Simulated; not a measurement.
# KY3F10: checks on the settings of a gradient run, part 2 of 2

Aim: follow the field gradients at the nuclei of KY3F10 through further changes. The cell is a measured structure from the Crystallography Open Database (COD). Its positions were relaxed in an earlier run. Planned: a check of width with algorithm with beta with ndim; a check of ecutwfc.

DFT, PBE, plane-wave PAW, default files, scalar-relativistic, as far as a step names no other. Earlier steps stand in the parts before.

## (3) Trying other settings (basis.ecutwfc = 400 eV)

input.yaml

```yaml
crystal:
  lattice:
    - [0.0, 5.77195, 5.77195]
    - [5.77195, 0.0, 5.77195]
    - [5.77195, 5.77195, 0.0]
  atoms:
    - { symbol: K, position: [0.75, 0.75, 0.75] }
    - { symbol: K, position: [0.25, 0.25, 0.25] }
    - { symbol: "Y", position: [0.2403856706, 0.7596143294, 0.7596143294] }
    - { symbol: "Y", position: [0.7596143294, 0.2403856706, 0.7596143294] }
    - { symbol: "Y", position: [0.7596143294, 0.2403856706, 0.2403856706] }
    - { symbol: "Y", position: [0.2403856706, 0.7596143294, 0.2403856706] }
    - { symbol: "Y", position: [0.7596143294, 0.7596143294, 0.2403856706] }
    - { symbol: "Y", position: [0.2403856706, 0.2403856706, 0.7596143294] }
    - { symbol: F, position: [0.8875192912, 0.8875192912, 0.8875192912] }
    - { symbol: F, position: [0.6625578736, 0.1124807088, 0.1124807088] }
    - { symbol: F, position: [0.8875192912, 0.8875192912, 0.3374421264] }
    - { symbol: F, position: [0.1124807088, 0.6625578736, 0.1124807088] }
    - { symbol: F, position: [0.3374421264, 0.8875192912, 0.8875192912] }
    - { symbol: F, position: [0.1124807088, 0.1124807088, 0.1124807088] }
    - { symbol: F, position: [0.8875192912, 0.3374421264, 0.8875192912] }
    - { symbol: F, position: [0.1124807088, 0.1124807088, 0.6625578736] }
    - { symbol: F, position: [0.8319468411, 0.5, 0.5] }
    - { symbol: F, position: [0.8319468411, 0.5, 0.1680531589] }
    - { symbol: F, position: [0.5, 0.8319468411, 0.1680531589] }
    - { symbol: F, position: [0.5, 0.8319468411, 0.5] }
    - { symbol: F, position: [0.1680531589, 0.5, 0.5] }
    - { symbol: F, position: [0.5, 0.1680531589, 0.5] }
    - { symbol: F, position: [0.5, 0.1680531589, 0.8319468411] }
    - { symbol: F, position: [0.1680531589, 0.5, 0.8319468411] }
    - { symbol: F, position: [0.1680531589, 0.8319468411, 0.5] }
    - { symbol: F, position: [0.5, 0.5, 0.8319468411] }
    - { symbol: F, position: [0.5, 0.5, 0.1680531589] }
    - { symbol: F, position: [0.8319468411, 0.1680531589, 0.5] }
kpoints:
  mp_grid: { grid: [3, 3, 3] }
scf:
  occupations: { method: fermi_dirac, width: 0.02 }
hamiltonian:
  xc: pbe
  pseudopotentials: { kind: paw }
output:
  forces: true
  stress: true
  populations: true
  efg: { quadrupole_moments_barn: { K: 0.0603 }, contact_densities: true }
basis:
  ecutwfc: "400 eV"
```

On the command line:

```
> dft run input.yaml --threads 1 --pin off --max-ram 3072MiB --backend cpu --events-out ev --progress --plain --runs-dir out
```

The program printed:

```text
Warning: basis.ecutwfc = 400 eV is below the records' recommended 420 eV, and the density's cutoff is lower with it unless basis.ecutrho_ratio is high enough to keep the records' density cutoff: compare with a run at a higher cutoff
Warning: RAYON_NUM_THREADS=1 ignored (pool sized by the plan → 1); use --threads N
Y: output.efg is read without spin–orbit coupling, which moves field gradients at and beside such atoms by some per cent and up to a factor of two; PAW files take it under magnetization.noncollinear and magnetization.spin_orbit
Engine: dft, aarch64-unknown-linux-gnu
Pseudopotentials: kind: paw
Pseudopotential: K, paw, valence charge 9, recommended cutoff 420 eV (normal), K.paw
Pseudopotential: Y, paw, valence charge 11, recommended cutoff 420 eV (normal), Y.paw
Pseudopotential: F, paw, valence charge 7, recommended cutoff 420 eV (normal), F.paw
Functional definition: PBE
  parameter kappa = 0.804
  parameter beta = 0.06672455060314922
  exchange = pbe_x(kappa = kappa, mu = beta*pi^2/3)
  correlation = pbe_c(beta = beta)
Crystal: 28 atoms, lattice volume = 384.590 Å³
Basis set: ecut = 400 eV, 6879 PW (Γ), exchange–correlation on 108×108×108 points (8 copies of the dense FFT grid, shifted against one another)
Bands: 140, of which v1, the nominal top of the filled ones, is band 112 counted from 1 (111 counted from 0)
Symmetry: 48 space group operations
Space group: Fm-3m (ITA 225), of the structure as read, at distance tolerance 7.3e-5 Å
k-points: 4 of 27
Non-local potential: K, projectors of the file, l = 0: 3, l = 1: 2, l = 2: 2
Non-local potential: Y, projectors of the file, l = 0: 3, l = 1: 2, l = 2: 2, l = 3: 1
Non-local potential: F, projectors of the file, l = 0: 2, l = 1: 2, l = 2: 1
PAW form: soft (Blöchl's): semilocal exchange-correlation on the pseudo side does not see the compensation charge
PAW one-centre angular grid: K, 110 points (default); XC on 64 Gauss nodes
PAW one-centre angular grid: Y, 590 points (default); XC on 64 Gauss nodes
PAW one-centre angular grid: F, 110 points (default); XC on 64 Gauss nodes
Initial density: superposition of atomic densities (neutral atoms: chi_scale 0, normalization atom), corrected by the library's trained network
Initial wavefunctions: pseudopotential atomic-orbital guess
Functional: x = pbe(κ = 0.804, μ = 0.2195149727645171), c = pbe(β = 0.06672455060314922)
SCF iter   1: F=—  HF=-42390.175385 eV  |F-HF|=—  |Δ(HF+E_count)|=         —  Δρ=1.90e-3  dr2=6.09e-3  ethr=1.77e-3  ⟨swp⟩=6.0  Hψ=2261  notcnv=0  defer=3
preconditioner: auto → Resta (q_TF=auto, 2.493 Å⁻¹)  ε∞=3.4  [insulator: Δε(μ)=7.015 eV  Ē_g=17.892 eV  σ=0.020 eV  W_gap=1.00  n_scr=112 (ndim 8)  ℏωp=27.6 eV  f_vac=0.066  D(μ)=0.00/eV (n_scr^D=0)  ε∞_Penn≈3.4]
SCF iter   2: F=—  HF=-42390.179411 eV  |F-HF|=—  |Δ(HF+E_count)|=   4.03e-3  Δρ=9.19e-4  dr2=1.71e-3  ethr=2.72e-6  ⟨swp⟩=2.0  Hψ=1108  notcnv=0  defer=85
SCF iter   3: F=—  HF=-42390.181429 eV  |F-HF|=—  |Δ(HF+E_count)|=   2.02e-3  Δρ=3.85e-4  dr2=4.03e-4  ethr=7.62e-7  ⟨swp⟩=2.0  Hψ=718  notcnv=0  defer=85
SCF iter   4: F=—  HF=-42390.181793 eV  |F-HF|=—  |Δ(HF+E_count)|=   3.64e-4  Δρ=8.27e-5  dr2=3.05e-5  ethr=1.80e-7  ⟨swp⟩=2.0  Hψ=811  notcnv=0  defer=85
SCF iter   5: F=—  HF=-42390.180218 eV  |F-HF|=—  |Δ(HF+E_count)|=   1.57e-3  Δρ=4.18e-5  dr2=4.83e-6  ethr=1.36e-8  ⟨swp⟩=2.0  Hψ=901  notcnv=0  defer=85
SCF iter   6: F=—  HF=-42390.180221 eV  |F-HF|=—  |Δ(HF+E_count)|=   3.04e-6  Δρ=1.95e-5  dr2=1.10e-6  ethr=2.16e-9  ⟨swp⟩=2.0  Hψ=889  notcnv=0  defer=85
SCF iter   7: F=-42390.180222 eV  HF=-42390.180222 eV  |F-HF|=1.85e-7  |Δ(HF+E_count)|=   7.45e-7  Δρ=3.40e-6  dr2=9.37e-8  ethr=4.46e-11  ⟨swp⟩=8.8  Hψ=2841  notcnv=0
SCF 1 converged in 7 iterations: F = -42390.180222 eV  dr2 = 9.37e-8
SCF converged after 7 iterations
Free energy (F): -42390.180222 eV
Harris-Foulkes:  -42390.180222 eV  (|F-HF|=1.85e-7)
Internal energy: -42390.180222 eV  (E = F + TS)
E sigma→0 (E₀):  -42390.180222 eV
Fermi energy:    7.401550 eV
--- Per-component energies (eV) ---
  E_band       = -1438.724722
  E_kinetic    = 6491.252002
  E_local      = -15994.732221  (includes V_loc(G=0)·N_el)
  E_nonlocal   = 1784.670723
  E_hartree    = 5785.387477
  E_xc         = -2923.779100
  E_vxc        = -3592.169509  (∫ρ·V_xc dr)
  E_paw        = -22526.435973  (= ΣΔE_a)
  E_vpaw       = -1698.556757  (= ΣTr[D̂ρ^β])
  E_aug_tail   = 0.040904  (compensation charges beyond the density's cutoff)
  E_ewald      = -15006.584034
  E_smearing   = -0.000000  (= −TS)
  E_closure    = -0.000000  (closes the sum)
  Σ components = -42390.180222   (vs F -42390.180222, Δ=0.00e0)
--- Forces (eV/Å), atoms counted from 1 ---
  atom   1  K      0.00000000    -0.00000000    -0.00000000
  atom   2  K      0.00000000     0.00000000    -0.00000000
  atom   3  Y      0.00952933    -0.00000000    -0.00000000
  atom   4  Y      0.00000000     0.00952933    -0.00000000
  atom   5  Y     -0.00952933     0.00000000    -0.00000000
  atom   6  Y     -0.00000000    -0.00952933     0.00000000
  atom   7  Y     -0.00000000    -0.00000000     0.00952933
  atom   8  Y     -0.00000000    -0.00000000    -0.00952933
  atom   9  F      0.00174487     0.00174487     0.00174487
  atom  10  F     -0.00174487     0.00174487     0.00174487
  atom  11  F     -0.00174487    -0.00174487     0.00174487
  atom  12  F      0.00174487    -0.00174487     0.00174487
  atom  13  F      0.00174487    -0.00174487    -0.00174487
  atom  14  F     -0.00174487    -0.00174487    -0.00174487
  atom  15  F     -0.00174487     0.00174487    -0.00174487
  atom  16  F      0.00174487     0.00174487    -0.00174487
  atom  17  F     -0.00000000     0.00212812     0.00212812
  atom  18  F     -0.00212812     0.00000000     0.00212812
  atom  19  F      0.00000000    -0.00212812     0.00212812
  atom  20  F      0.00212812     0.00000000     0.00212812
  atom  21  F      0.00000000    -0.00212812    -0.00212812
  atom  22  F     -0.00212812     0.00000000    -0.00212812
  atom  23  F     -0.00000000     0.00212812    -0.00212812
  atom  24  F      0.00212812    -0.00000000    -0.00212812
  atom  25  F      0.00212812    -0.00212812     0.00000000
  atom  26  F      0.00212812     0.00212812     0.00000000
  atom  27  F     -0.00212812    -0.00212812     0.00000000
  atom  28  F     -0.00212812     0.00212812    -0.00000000
  max |Σ_I F_I| component: 2.60e-18 eV/Å
--- Stress (GPa, compression-positive) ---
        2.956619       0.000000       0.000000
       -0.000000       2.956619       0.000000
       -0.000000       0.000000       2.956619
  P = ⅓ Tr σ = 2.9566 GPa (29.566 kbar)
--- PAW observables at the nuclei: V_zz in 10²¹ V/m², potentials from the cell's mean, atoms counted from 1 ---
  atom   1  K  V_zz =    +0.000000   η = 0.0000   by run symmetry: forbidden   C_q = +0.0000 MHz
            electrostatic potential = -2067.370320 V   contact ρ = 34766.167583 e/Å³
  atom   2  K  V_zz =    +0.000000   η = 0.0000   by run symmetry: forbidden   C_q = +0.0000 MHz
            electrostatic potential = -2067.370320 V   contact ρ = 34766.167583 e/Å³
  atom   3  Y  V_zz =    +4.172596   η = 0.0000   by run symmetry: allowed
            electrostatic potential = -5712.481724 V   contact ρ = 443889.071891 e/Å³
  atom   4  Y  V_zz =    +4.172596   η = 0.0000   by run symmetry: allowed
            electrostatic potential = -5712.481724 V   contact ρ = 443889.071891 e/Å³
  atom   5  Y  V_zz =    +4.172596   η = 0.0000   by run symmetry: allowed
            electrostatic potential = -5712.481724 V   contact ρ = 443889.071891 e/Å³
  atom   6  Y  V_zz =    +4.172596   η = 0.0000   by run symmetry: allowed
            electrostatic potential = -5712.481724 V   contact ρ = 443889.071891 e/Å³
  atom   7  Y  V_zz =    +4.172596   η = 0.0000   by run symmetry: allowed
            electrostatic potential = -5712.481724 V   contact ρ = 443889.071891 e/Å³
  atom   8  Y  V_zz =    +4.172596   η = 0.0000   by run symmetry: allowed
            electrostatic potential = -5712.481724 V   contact ρ = 443889.071891 e/Å³
  atom   9  F  V_zz =    -2.121715   η = 0.0000   by run symmetry: allowed
            electrostatic potential = -738.223970 V   contact ρ = 3126.647644 e/Å³
  atom  10  F  V_zz =    -2.121715   η = 0.0000   by run symmetry: allowed
            electrostatic potential = -738.223970 V   contact ρ = 3126.647644 e/Å³
  atom  11  F  V_zz =    -2.121715   η = 0.0000   by run symmetry: allowed
            electrostatic potential = -738.223970 V   contact ρ = 3126.647644 e/Å³
  atom  12  F  V_zz =    -2.121715   η = 0.0000   by run symmetry: allowed
            electrostatic potential = -738.223970 V   contact ρ = 3126.647644 e/Å³
  atom  13  F  V_zz =    -2.121715   η = 0.0000   by run symmetry: allowed
            electrostatic potential = -738.223970 V   contact ρ = 3126.647644 e/Å³
  atom  14  F  V_zz =    -2.121715   η = 0.0000   by run symmetry: allowed
            electrostatic potential = -738.223970 V   contact ρ = 3126.647644 e/Å³
  atom  15  F  V_zz =    -2.121715   η = 0.0000   by run symmetry: allowed
            electrostatic potential = -738.223970 V   contact ρ = 3126.647644 e/Å³
  atom  16  F  V_zz =    -2.121715   η = 0.0000   by run symmetry: allowed
            electrostatic potential = -738.223970 V   contact ρ = 3126.647644 e/Å³
  atom  17  F  V_zz =    +5.176289   η = 0.3080   by run symmetry: allowed
            electrostatic potential = -738.864053 V   contact ρ = 3126.825370 e/Å³
  atom  18  F  V_zz =    +5.176289   η = 0.3080   by run symmetry: allowed
            electrostatic potential = -738.864053 V   contact ρ = 3126.825370 e/Å³
  atom  19  F  V_zz =    +5.176289   η = 0.3080   by run symmetry: allowed
            electrostatic potential = -738.864053 V   contact ρ = 3126.825370 e/Å³
  atom  20  F  V_zz =    +5.176289   η = 0.3080   by run symmetry: allowed
            electrostatic potential = -738.864053 V   contact ρ = 3126.825370 e/Å³
  atom  21  F  V_zz =    +5.176289   η = 0.3080   by run symmetry: allowed
            electrostatic potential = -738.864053 V   contact ρ = 3126.825370 e/Å³
  atom  22  F  V_zz =    +5.176289   η = 0.3080   by run symmetry: allowed
            electrostatic potential = -738.864053 V   contact ρ = 3126.825370 e/Å³
  atom  23  F  V_zz =    +5.176289   η = 0.3080   by run symmetry: allowed
            electrostatic potential = -738.864053 V   contact ρ = 3126.825370 e/Å³
  atom  24  F  V_zz =    +5.176289   η = 0.3080   by run symmetry: allowed
            electrostatic potential = -738.864053 V   contact ρ = 3126.825370 e/Å³
  atom  25  F  V_zz =    +5.176289   η = 0.3080   by run symmetry: allowed
            electrostatic potential = -738.864053 V   contact ρ = 3126.825370 e/Å³
  atom  26  F  V_zz =    +5.176289   η = 0.3080   by run symmetry: allowed
            electrostatic potential = -738.864053 V   contact ρ = 3126.825370 e/Å³
  atom  27  F  V_zz =    +5.176289   η = 0.3080   by run symmetry: allowed
            electrostatic potential = -738.864053 V   contact ρ = 3126.825370 e/Å³
  atom  28  F  V_zz =    +5.176289   η = 0.3080   by run symmetry: allowed
            electrostatic potential = -738.864053 V   contact ρ = 3126.825370 e/Å³
--- Band table (eV) ---
  k-point 0: bands = ["-34.6326", "-34.6104", "-34.6104", "-34.6104", "-34.5994", "-34.5994", "-21.8064", "-21.8052", "-17.3933", "-17.2902", "-17.2902", "-17.2902", "-17.1693", "-17.1693", "-17.1693", "-16.3776", "-16.2684", "-16.2684", "-16.2684", "-16.1650", "-16.1650", "-16.1650", "-16.1026", "-16.1026", "-16.1026", "-16.0988", "-15.9722", "-15.9722", "-14.6728", "-14.6728", "-14.6728", "-14.6655", "-14.6655", "-14.6655", "-14.3751", "-14.3751", "-13.8856", "-13.8856", "-13.8856", "-13.3467", "-13.1987", "-13.1987", "-13.1987", "-13.1955", "-13.1955", "-13.1955", "-5.3151", "-5.3151", "-5.3151", "-5.3045", "-5.3045", "-5.3045", "0.8030", "1.0132", "1.0132", "1.2341", "1.2341", "1.2341", "1.2394", "1.2394", "1.2394", "1.4185", "1.4185", "1.4185", "1.4576", "1.6375", "1.6375", "1.6375", "1.8886", "2.0082", "2.0082", "2.0082", "2.0565", "2.0565", "2.0632", "2.0632", "2.0632", "2.1234", "2.1234", "2.1234", "2.1802", "2.2171", "2.2171", "2.6336", "2.6336", "2.6336", "2.7120", "2.7120", "2.7120", "2.8094", "2.8094", "2.8094", "2.9716", "2.9716", "2.9716", "3.0509", "3.0509", "3.1877", "3.2894", "3.2894", "3.2894", "3.5539", "3.5539", "3.5539", "3.6590", "3.6590", "3.7921", "3.7921", "3.7921", "3.8568", "3.8568", "3.8568", "10.9006", "11.8499", "11.8499", "11.8499", "12.0643", "12.0643", "12.2106", "12.6795", "12.6795", "12.6795", "12.9526", "12.9526", "13.0484", "13.0528", "13.0528", "13.2640", "13.2640", "13.2640", "13.5355", "13.5355", "13.5355", "13.7427", "14.0092", "14.0092", "14.0092", "14.3908", "14.3908", "14.3908"]
  k-point 1: bands = ["-34.6274", "-34.6155", "-34.6078", "-34.6078", "-34.6020", "-34.6020", "-21.8063", "-21.8056", "-17.3605", "-17.3051", "-17.1857", "-17.1857", "-17.0376", "-17.0376", "-17.0375", "-16.5925", "-16.5455", "-16.5455", "-16.4816", "-16.4816", "-16.2615", "-16.1890", "-16.1557", "-16.1030", "-16.0141", "-16.0141", "-15.8821", "-15.8821", "-14.6996", "-14.6501", "-14.6501", "-14.5498", "-14.5498", "-14.3078", "-14.1599", "-14.1599", "-13.8560", "-13.7598", "-13.7598", "-13.5803", "-13.4282", "-13.4282", "-13.2757", "-13.2682", "-13.2682", "-13.1114", "-5.3172", "-5.3136", "-5.3136", "-5.3066", "-5.3066", "-5.3061", "0.8681", "0.8681", "0.9248", "1.0402", "1.0402", "1.0410", "1.0681", "1.2861", "1.2861", "1.3943", "1.3943", "1.5151", "1.6820", "1.6820", "1.6937", "1.8909", "1.9300", "1.9300", "1.9417", "1.9603", "1.9950", "1.9950", "2.0138", "2.1807", "2.2539", "2.2539", "2.3194", "2.3194", "2.3389", "2.4241", "2.4711", "2.4711", "2.5702", "2.5702", "2.6424", "2.6424", "2.7170", "2.7289", "2.7791", "2.7791", "2.8560", "2.9791", "2.9791", "3.0900", "3.1650", "3.1650", "3.2994", "3.2994", "3.3103", "3.4312", "3.5877", "3.5877", "3.6238", "3.6238", "3.7179", "3.7179", "3.7837", "3.7837", "3.7928", "3.8417", "11.1954", "11.7262", "11.9109", "11.9109", "12.0886", "12.0886", "12.4328", "12.4328", "12.5201", "12.5945", "12.9998", "13.0327", "13.0327", "13.1372", "13.1372", "13.1850", "13.2967", "13.2967", "13.3707", "13.3707", "13.5932", "13.8772", "14.1343", "14.1343", "14.3235", "14.3235", "14.3660", "14.5604"]
  k-point 2: bands = ["-34.6260", "-34.6104", "-34.6104", "-34.6104", "-34.6060", "-34.5994", "-21.8063", "-21.8057", "-17.3240", "-17.2111", "-17.2111", "-17.1654", "-17.1475", "-16.9332", "-16.9332", "-16.6034", "-16.6034", "-16.5974", "-16.5089", "-16.4445", "-16.4445", "-16.3437", "-16.1054", "-16.0995", "-16.0340", "-16.0340", "-15.9041", "-15.8495", "-14.6656", "-14.5912", "-14.5912", "-14.3847", "-14.3847", "-14.3460", "-14.3205", "-14.0560", "-13.8959", "-13.7146", "-13.7146", "-13.5753", "-13.4544", "-13.4544", "-13.4247", "-13.2490", "-13.2490", "-13.1941", "-5.3167", "-5.3167", "-5.3143", "-5.3083", "-5.3046", "-5.3046", "0.6928", "0.9452", "0.9589", "1.0146", "1.0248", "1.0248", "1.0262", "1.2678", "1.2678", "1.4028", "1.5205", "1.5205", "1.5292", "1.6826", "1.6826", "1.7233", "1.8509", "2.0442", "2.0922", "2.0922", "2.1350", "2.1501", "2.2100", "2.2100", "2.2435", "2.2435", "2.2941", "2.2956", "2.3108", "2.3915", "2.4158", "2.4699", "2.5501", "2.5501", "2.6245", "2.6245", "2.7239", "2.7252", "2.7355", "2.7583", "2.7583", "3.0215", "3.0215", "3.0797", "3.1114", "3.2485", "3.2822", "3.2943", "3.2943", "3.3891", "3.5879", "3.5879", "3.6144", "3.6848", "3.6848", "3.6942", "3.7746", "3.7921", "3.7921", "3.7978", "11.2388", "11.7748", "11.9456", "11.9456", "12.0457", "12.0784", "12.3301", "12.5784", "12.5784", "12.6412", "12.7016", "12.9072", "12.9728", "13.0406", "13.1324", "13.1324", "13.5115", "13.5692", "13.5706", "13.6309", "13.6309", "13.9254", "14.0525", "14.0525", "14.1469", "14.3670", "14.3670", "14.4026"]
  k-point 3: bands = ["-34.6221", "-34.6165", "-34.6105", "-34.6079", "-34.6037", "-34.6019", "-21.8060", "-21.8060", "-17.3086", "-17.2259", "-17.1663", "-17.0970", "-17.0115", "-16.9292", "-16.8938", "-16.7075", "-16.6799", "-16.6367", "-16.6176", "-16.5599", "-16.4177", "-16.2768", "-16.1858", "-16.1669", "-16.1060", "-15.9899", "-15.8419", "-15.8367", "-14.6982", "-14.5419", "-14.4688", "-14.4320", "-14.3897", "-14.2115", "-14.1795", "-14.0187", "-13.8269", "-13.7542", "-13.6520", "-13.5862", "-13.5848", "-13.5328", "-13.3979", "-13.3681", "-13.2537", "-13.2139", "-5.3198", "-5.3135", "-5.3116", "-5.3105", "-5.3076", "-5.3038", "0.7138", "0.7996", "0.9185", "0.9535", "0.9935", "1.0501", "1.0691", "1.1993", "1.2994", "1.4093", "1.4569", "1.5632", "1.6056", "1.7186", "1.8315", "1.8421", "1.9190", "1.9478", "1.9686", "2.0729", "2.1240", "2.1327", "2.1531", "2.2406", "2.2601", "2.2659", "2.2969", "2.3511", "2.3526", "2.4439", "2.4603", "2.4874", "2.5439", "2.6085", "2.6114", "2.6324", "2.6473", "2.6808", "2.6897", "2.8430", "2.8608", "2.9187", "2.9986", "3.0688", "3.1407", "3.1893", "3.3074", "3.3093", "3.3172", "3.3733", "3.6118", "3.6118", "3.6379", "3.6407", "3.6461", "3.6537", "3.7495", "3.7612", "3.7884", "3.8015", "11.3528", "11.7064", "11.9735", "11.9875", "12.0341", "12.0961", "12.3495", "12.3708", "12.5155", "12.6429", "12.8813", "12.9814", "13.0603", "13.1012", "13.2040", "13.2566", "13.3097", "13.3359", "13.5345", "13.6933", "13.8386", "13.9733", "13.9861", "14.1398", "14.2037", "14.2381", "14.2423", "14.3527"]
--- Löwdin populations: 28 sites ---
  site symbol       q [e]
     0      K      8.1640
     1      K      8.1640
     2      Y      9.6017
     3      Y      9.6017
     4      Y      9.6017
     5      Y      9.6017
     6      Y      9.6017
     7      Y      9.6017
     8      F      7.4845
     9      F      7.4845
    10      F      7.4845
    11      F      7.4845
    12      F      7.4845
    13      F      7.4845
    14      F      7.4845
    15      F      7.4845
    16      F      7.4671
    17      F      7.4671
    18      F      7.4671
    19      F      7.4671
    20      F      7.4671
    21      F      7.4671
    22      F      7.4671
    23      F      7.4671
    24      F      7.4671
    25      F      7.4671
    26      F      7.4671
    27      F      7.4671
  spilling = 0.002594 (of n_electrons = 224.000000)
```

Run time: 27 s. Hardware: 1 thread of Arm Neoverse V1, shared host; peak memory 0.75 GiB.

At the end: gap on the mesh 7.04 eV, largest force 0.010 eV/Å, pressure 3.0 GPa.

What changed since step 1 (V_zz in 10²¹ V/m²):

| site | atoms | V_zz, PBE relaxed | V_zz, ecutwfc 400 eV | η, PBE relaxed | η, ecutwfc 400 eV |
| --- | --- | --- | --- | --- | --- |
| K | 1, 2 | 0.00 | 0.00 | – | – |
| Y | 3, 4, 5, … | 4.17 | 4.17 | 0.00 | 0.00 |
| F9 | 9, 10, 11, … | -2.13 | -2.12 | 0.00 | 0.00 |
| F17 | 17, 18, 19, … | 5.19 | 5.18 | 0.31 | 0.31 |

The sizes of the gradients above 0.15 moved by 0.3 % in the median, 0.4 % at the site that moves most (small gradients counted from 0.15; F9, -2.130 to -2.122). The free energy moved by +6.1 meV/atom.

## (4) Outcome

What follows sums up all 2 parts.

```
                                                                                                                         quantity                                                                                                             value
                                                                                                                   state (step 1)                                               gap on the mesh 7.04 eV, largest force 0.010 eV/Å, pressure 3.0 GPa
                                                                                                 V_zz by site, step 1 (10²¹ V/m²)                                                                                K 0.00, Y 4.17, F9 -2.13, F17 5.19
step 2 (scf.occupations.width = 0.05, scf.mixing.algorithm = broyden, scf.mixing.beta = 0.9, scf.mixing.ndim = 16) against step 1                                                                                       less than 0.1 % at any site
                                                                                   step 3 (basis.ecutwfc = 400 eV) against step 1  0.3 % in the median, 0.4 % at the site that moves most (small gradients counted from 0.15; F9, -2.130 to -2.122)
```

In words: The largest gradient sits at F17 (2 Y at 2.20 Å, angle 149°; also 2 K at 3.20 Å). At K the site symmetry forces it to zero. The program warns that gradients near heavy atoms lack spin–orbit coupling.

These are semilocal Kohn-Sham gaps, which aren't the measured quantity. Such gaps usually fall short of the measured ones.
